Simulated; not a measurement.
# C9: geometry and frequencies

Aim: geometry and frequencies, for C9, with the cost of each level.

Computed with an electronic-structure code (the levels named in each step, unless a step's input says otherwise).

**1. The starting structure**

Bond lengths: C1–C2 1.273 Å, C2–C3 1.293 Å, C3–C4 1.267 Å, C4–C5 1.275 Å, C5–C6 1.275 Å, C6–C7 1.267 Å, C7–C8 1.294 Å, C8–C9 1.273 Å. Angles: C1–C2–C3 180.0°, C2–C3–C4 180.0°, C3–C4–C5 180.0°, C4–C5–C6 180.0°, C5–C6–C7 180.0°, C6–C7–C8 180.0°, C7–C8–C9 180.0°.

Coordinates:

```xyz
9

C     0.0000    0.0000   -5.1084
C     0.0000    0.0000   -3.8352
C     0.0000    0.0000   -2.5419
C     0.0000    0.0000   -1.2748
C     0.0000    0.0000   -0.0001
C     0.0000    0.0000    1.2745
C     0.0000    0.0000    2.5418
C     0.0000    0.0000    3.8354
C     0.0000    0.0000    5.1087
```

**2. A rough first relaxation, PBE-D4/def2-SVP**

input.yaml reads:

```yaml
crystal:
  periodic: [false, false, false]
  atoms:
    - { symbol: C, position_ang: [0.0, 0.0, -5.1084] }
    - { symbol: C, position_ang: [0.0, 0.0, -3.83521] }
    - { symbol: C, position_ang: [0.0, 0.0, -2.54185] }
    - { symbol: C, position_ang: [0.0, 0.0, -1.27475] }
    - { symbol: C, position_ang: [0.0, 0.0, -0.00015] }
    - { symbol: C, position_ang: [0.0, 0.0, 1.27451] }
    - { symbol: C, position_ang: [0.0, 0.0, 2.54178] }
    - { symbol: C, position_ang: [0.0, 0.0, 3.83538] }
    - { symbol: C, position_ang: [0.0, 0.0, 5.1087] }
basis:
  gaussian: { orbitals: def2-SVP }
hamiltonian:
  xc: pbe
  dispersion: d4
relax:
  f_tol: 0.03
  max_steps: 200
```

Run with:

```bash
$ dft run input.yaml --threads 4 --pin off --max-ram 10240MiB --backend cpu --events-out ev --progress --plain --runs-dir out
```

Further steps of the session: Relaxation, PBE0-D4/def2-TZVPP; Frequencies, PBE0-D4/def2-TZVPP.

**Question.** What will these runs give? Wanted: C1–C2 at PBE0-D4/def2-TZVPP; C2–C3 at PBE0-D4/def2-TZVPP; C3–C4 at PBE0-D4/def2-TZVPP; frequencies at PBE0-D4/def2-TZVPP.

The runs gave:

```
                         quantity            value
      C1–C2 at PBE0-D4/def2-TZVPP          1.282 Å
      C2–C3 at PBE0-D4/def2-TZVPP          1.286 Å
      C3–C4 at PBE0-D4/def2-TZVPP          1.267 Å
frequencies at PBE0-D4/def2-TZVPP  47 to 2289 cm⁻¹
```

No mode is imaginary, so the geometry is a minimum.

**Sources of the measured values.**

Infrared absorption of C₉ isolated in solid neon gives precise positions for the matrix-held molecule. At 5 K three antisymmetric stretching fundamentals lie at 2081.13 ± 0.03 (ν₅), 2010.02 ± 0.01 (ν₆) and 1602.74 ± 0.01 cm⁻¹ (ν₇) [1]; the uncertainties are 95% bounds on Gaussian fits to the peaks [1]. A second neon-matrix study, at 6.5 K, puts the ν₆ band at 2010.5 cm⁻¹ [2]. The difference of 0.5 cm⁻¹ exceeds the fit uncertainty, which is only statistical. Harmonic frequencies for the free chain should lie above the two higher fundamentals by some tens of cm⁻¹, mainly through anharmonicity; the neon shift is much smaller.

Infrared depletion spectroscopy of a supersonic molecular beam gives gas-phase band centres at 4.8, 5.0 and 6.3 μm [3], assigned by comparison with density-functional calculations [3]. They correspond to ν₅, ν₆ and ν₇ in turn, but a step of 0.1 μm is about 40 cm⁻¹ near 5 μm, too coarse to reveal a matrix shift. A weaker band at 3.3 μm is attributed to a combination mode with the help of anharmonic calculations [3], and has no counterpart among harmonic fundamentals.

Ultraviolet absorption of laser-ablated graphite species in solid argon shows a band at 307.5 nm, assigned to C₉ from earlier work [4]. Argon lowers the energy of this strong transition, so the free molecule absorbs at a shorter wavelength.

Sources

[1] "Production of carbon clusters $\text{C}_3$ to $\text{C}_{12}$ with a cryogenic buffer-gas beam source" (2017, arXiv:1707.03312)
[2] "Separate silicate and carbonaceous solids formed from mixed atomic and molecular species diffusing in neon ice" (2020, arXiv:2002.10728)
[3] "Infrared bands of neutral gas-phase carbon clusters in a broad spectral range" (2024, doi:10.1039/d3cp05756a)
[4] "Laboratory experiments on the low temperature formation of carbonaceous grains in the ISM" (2017, arXiv:1710.08445)

Run times: 3 timed runs behind this (inputs of 9 atoms) took 12 s to 2 min of wall time each, on 4 threads of Arm Neoverse N1 or Arm Neoverse V1. Among them: PBE0-D4/def2-TZVPP relaxation, 28 s; PBE0-D4/def2-TZVPP vibrational analysis, 2 min. Each time covers all that its run computed. The hosts were shared, so the times are rough. The program was a development build.
